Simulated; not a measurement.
# TaRu: a frozen normal mode, part 2 of 2

This session takes TaRu and sets out to trace the energy along mode 10.

DFT PBEsol, scalar-relativistic, plane waves, PAW. The steps go on from the part before.

### Step 10. x = 0.075 Å

input.yaml

```yaml
crystal:
  lattice:
    - [-3.139806798, 0.0, -3.139806798]
    - [0.0, -3.139806798, -3.139806798]
    - [-3.139806798, -3.139806798, 0.0]
  atoms:
    - { symbol: Ta, position: [0.2433289053, 0.2566710947, 0.2566710947] }
    - { symbol: Ta, position: [0.7433289053, 0.7566710947, 0.7566710947] }
    - { symbol: Ru, position: [0.01194341, -0.01194341, -0.01194341] }
    - { symbol: Ru, position: [0.51194341, 0.48805659, 0.48805659] }
basis:
  ecutwfc: 420
kpoints:
  mp_grid: { grid: [16, 16, 16] }
hamiltonian:
  xc: pbesol
scf:
  occupations: { method: gaussian, width: 0.15 }
output:
  forces: true
  stress: true
  eigenvalues: true
  write_density: true
  write_potential: true
  elf: true
  volumetric_format: npy
```

On the command line:

```console
$ dft run input.yaml --threads 2 --pin off --max-ram 5120MiB --backend cpu --events-out ev --progress --plain --runs-dir out
```

Output (excerpt; [...] marks lines left out):

```text
Warning: RAYON_NUM_THREADS=2 ignored (pool sized by the plan → 2); use --threads N
[...]
Pseudopotentials: kind: paw
Pseudopotential: Ta, paw, valence charge 13, recommended cutoff 420 eV (normal), Ta.paw
Pseudopotential: Ru, paw, valence charge 16, recommended cutoff 420 eV (normal), Ru.paw
Functional definition: PBEsol
[...]
Crystal: 4 atoms, lattice volume = 61.907 Å³
Basis set: ecut = 420 eV, 1243 PW (Γ), exchange–correlation on 60×60×60 points (8 copies of the dense FFT grid, shifted against one another)
Bands: 35, of which v1, the nominal top of the filled ones, is band 29 counted from 1 (28 counted from 0)
Symmetry: 16 space group operations
Space group: P4mm (ITA 99), of the structure as read, at distance tolerance 4.0e-5 Å
k-points: 349 of 4096 (time reversal used)
[...]
SCF iter   1: F=—  HF=-31247.022850 eV  |F-HF|=—  |Δ(HF+E_count)|=         —  Δρ=1.53e-2  dr2=2.21e-1  ethr=1.77e-3  ⟨swp⟩=5.0  Hψ=43250  notcnv=0
[...]
SCF iter   7: F=-31246.999524 eV  HF=-31246.999524 eV  |F-HF|=1.87e-8  |Δ(HF+E_count)|=   1.81e-8  Δρ=4.80e-6  dr2=2.46e-8  ethr=1.72e-10  ⟨swp⟩=8.2  Hψ=72488  notcnv=0
[...]
SCF converged after 7 iterations
Free energy (F): -31246.999524 eV
[...]
E sigma→0 (E₀):  -31246.965457 eV
Entropy (-TS):   -0.068134 eV (-17.033 meV/atom)
Fermi energy:    22.040916 eV
[...]
--- Forces (eV/Å), atoms counted from 1 ---
  atom   1  Ta    -0.00000000     0.60097058    -0.00000000
  atom   2  Ta    -0.00000000     0.60097058     0.00000000
  atom   3  Ru    -0.00000000    -0.60094132     0.00000000
  atom   4  Ru    -0.00000000    -0.60094132     0.00000000
[...]
--- Stress (GPa, compression-positive) ---
        1.556222       0.000000       0.000000
        0.000000       0.145177       0.000000
        0.000000       0.000000       1.556222
  P = ⅓ Tr σ = 1.0859 GPa (10.859 kbar)
--- Band table (eV; the first three rows and the last of 349) ---
[...]
```

Run time: 29 s. Hardware: 2 threads of AMD EPYC 7R43 (Zen 3), shared host; peak memory 0.81 GiB.

Density in a lattice plane of the grid's cell (edges 4.44 and 4.44 Å, at 0.257 of the third edge), which holds Ta.

Values in e/Å³, 12 rows by 12 columns:
```
0.61 0.35 0.26 0.25 0.28 0.30 0.28 0.25 0.26 0.36 0.61 0.82
0.66 0.41 0.28 0.25 0.28 0.32 0.32 0.27 0.25 0.28 0.43 0.66
0.48 0.39 0.29 0.26 0.30 0.43 0.52 0.42 0.30 0.26 0.30 0.40
0.34 0.34 0.29 0.27 0.32 0.54 0.93 0.92 0.52 0.31 0.27 0.30
0.33 0.36 0.33 0.29 0.32 0.51 1.09 1.56 1.01 0.47 0.31 0.29
0.47 0.83 0.85 0.50 0.34 0.40 0.70 1.22 1.15 0.63 0.38 0.33
0.77 2.35 3.16 2.27 0.84 0.38 0.41 0.57 0.66 0.53 0.39 0.37
0.76 3.21 4.45 4.33 2.93 0.80 0.34 0.33 0.35 0.34 0.32 0.33
0.44 2.30 4.33 3.46 4.33 2.05 0.44 0.28 0.26 0.27 0.26 0.28
0.29 0.75 3.05 4.36 4.43 2.75 0.67 0.29 0.26 0.27 0.27 0.27
0.29 0.31 0.70 2.04 2.76 1.86 0.62 0.30 0.29 0.33 0.37 0.34
0.40 0.29 0.28 0.38 0.60 0.57 0.37 0.27 0.29 0.41 0.57 0.57
```
Columns run along the first of these edges and rows up along the second, over one cell in 12 and 12 even steps from the bottom left corner. Atoms in the plane (fractional): Ta at (0.24, 0.26).

ELF in the same plane.

Ten even steps from '0' (0.06) to '9' (0.72):
```
333443322111233443333333
322344443333344443323344
322234444444444444322334
322234443333333444432233
333334433223332234443333
333344443223333223344433
444445543223454322345544
333334544323456532234544
222222344333456653334443
223433223433345544334432
257887532334333333334432
379999975223432222234432
389976898522343222234432
279841269852244433334432
158961027984234544444542
226996336996223454444543
322689878996323444433444
432257999986322343332334
343223567764212343322223
334322122322123443333333
```
Columns run along the first of these edges and rows up along the second, over one cell in 24 and 20 even steps from the bottom left corner. Atoms in the plane (fractional): Ta at (0.24, 0.26).

Both are smooth fields of the valence electrons: close to the nuclei they are not physical.

### Step 11. At x = 0.025 Å

input.yaml

```yaml
crystal:
  lattice:
    - [-3.139806798, 0.0, -3.139806798]
    - [0.0, -3.139806798, -3.139806798]
    - [-3.139806798, -3.139806798, 0.0]
  atoms:
    - { symbol: Ta, position: [0.2477763018, 0.2522236982, 0.2522236982] }
    - { symbol: Ta, position: [0.7477763018, 0.7522236982, 0.7522236982] }
    - { symbol: Ru, position: [0.0039811367, -0.0039811367, -0.0039811367] }
    - { symbol: Ru, position: [0.5039811367, 0.4960188633, 0.4960188633] }
basis:
  ecutwfc: 420
kpoints:
  mp_grid: { grid: [16, 16, 16] }
hamiltonian:
  xc: pbesol
scf:
  occupations: { method: gaussian, width: 0.15 }
output:
  forces: true
  stress: true
  eigenvalues: true
```

On the command line:

```console
$ dft run input.yaml --threads 2 --pin off --max-ram 5120MiB --backend cpu --events-out ev --progress --plain --runs-dir out
```

Output (excerpt; [...] marks lines left out):

```text
[...]
SCF converged after 7 iterations
Free energy (F): -31247.060700 eV
[...]
E sigma→0 (E₀):  -31247.025774 eV
Entropy (-TS):   -0.069852 eV (-17.463 meV/atom)
Fermi energy:    22.062044 eV
[...]
--- Forces (eV/Å), atoms counted from 1 ---
  atom   1  Ta    -0.00000000     0.19196437    -0.00000000
  atom   2  Ta    -0.00000000     0.19196437    -0.00000000
  atom   3  Ru     0.00000000    -0.19195893     0.00000000
  atom   4  Ru     0.00000000    -0.19195893     0.00000000
[...]
--- Stress (GPa, compression-positive) ---
        0.211718       0.000000      -0.000000
        0.000000       0.050904       0.000000
       -0.000000       0.000000       0.211718
  P = ⅓ Tr σ = 0.1581 GPa (1.581 kbar)
--- Band table (eV; the first three rows and the last of 349) ---
[...]
```

Wall time 28 s (2 threads of AMD EPYC 7R43 (Zen 3), shared host); peak memory 0.83 GiB.

### Step 12. All points together

All points in order; energies are free energies above the reference cell:

| x (Å) | ΔE (meV/cell) | force along the mode (eV/Å) | pressure (GPa) |
| --- | --- | --- | --- |
| -0.200 | 544.3 | 5.806 | 7.5 |
| -0.100 | 124.2 | 2.586 | 1.9 |
| 0.000 | 0.0 | 0.000 | 0.0 |
| 0.025 | 7.5 | -0.598 | 0.2 |
| 0.050 | 30.1 | -1.217 | 0.5 |
| 0.075 | 68.6 | -1.873 | 1.1 |
| 0.125 | 198.5 | -3.371 | 2.9 |
| 0.150 | 293.2 | -4.202 | 4.2 |
| 0.175 | 408.6 | -5.031 | 5.8 |

Not run, since symmetry makes them alike: 0.200 repeats -0.200, -0.150 repeats 0.150, 0.100 repeats -0.100, -0.050 repeats 0.050. Energy, pressure and gap are the same there.

### Step 13. Results

What follows sums up all 2 parts.

| quantity | value |
| --- | --- |
| harmonic wavenumber of the mode | 143 cm⁻¹ |
| the same from the force at an amplitude of 0.025 Å | 144 cm⁻¹ |

The force at the smallest amplitude gives 144 cm⁻¹ against 143 cm⁻¹ from the phonon run, so the curve is close to a parabola there. The undisturbed cell stays the lowest of the sampled points. Spin-orbit coupling is left out for Ta.
